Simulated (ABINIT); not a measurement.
The system is BaPr.

```
Pr Ba
1.0
     4.00376    0.00000    0.00000
    -2.00188    3.46736    0.00000
     0.00000    0.00000    6.57915
Pr Ba
1 1
Direct
  0.33333 0.66667 0.00000
  0.66667 0.33333 0.50000
```

The cell comes from a database or a generator and needn't be the stable form of this composition.

Base run:

```yaml
Program: ABINIT 10.8.3 (patched build)
Functional: PBE
Potentials_or_basis: JTH PAW PBE v2.0
Cutoff: 544 eV
k_mesh: 8 × 8 × 4
Occupations: fermi-dirac, width 0.05 eV
Spin: collinear spin, ferromagnetic start
Starting_moments: "[2.0, 0.0] μB"
```

Its results: band gap on the k mesh none (metal or under the smearing width); pressure -0.3 GPa; net moment 3.07 μB per cell; site moments Pr +2.41; Ba +0.02 μB.

Q: The run is repeated on the same cell with these changes: moments at the start from [2.0, 0.0] to [5.0, 0.0]. What comes out?

A: Band gap on the k mesh none (metal or under the smearing width); pressure 0.2 GPa; net moment 3.01 μB per cell; site moments Pr +2.41; Ba +0.02 μB.

Caveats: this set's barium file shifts pressures by 1.5 GPa and gaps by 0.1 eV against other sets; the magnetic or orbital state may not be the lowest; spin-orbit coupling is left out, which moves the levels of the heavy elements; without U or exact exchange the f levels are misplaced, which can close gaps and shift moments and volumes.

Cost: of two timed runs behind this (PBE single point; inputs of 2 atoms), the shorter took 4.8 min of wall time and the longer 8.5 min, on one thread of Arm Neoverse V1. Launch command: `abinit run.abi > log 2>&1`. The hosts were shared with other jobs, which can slow a run.
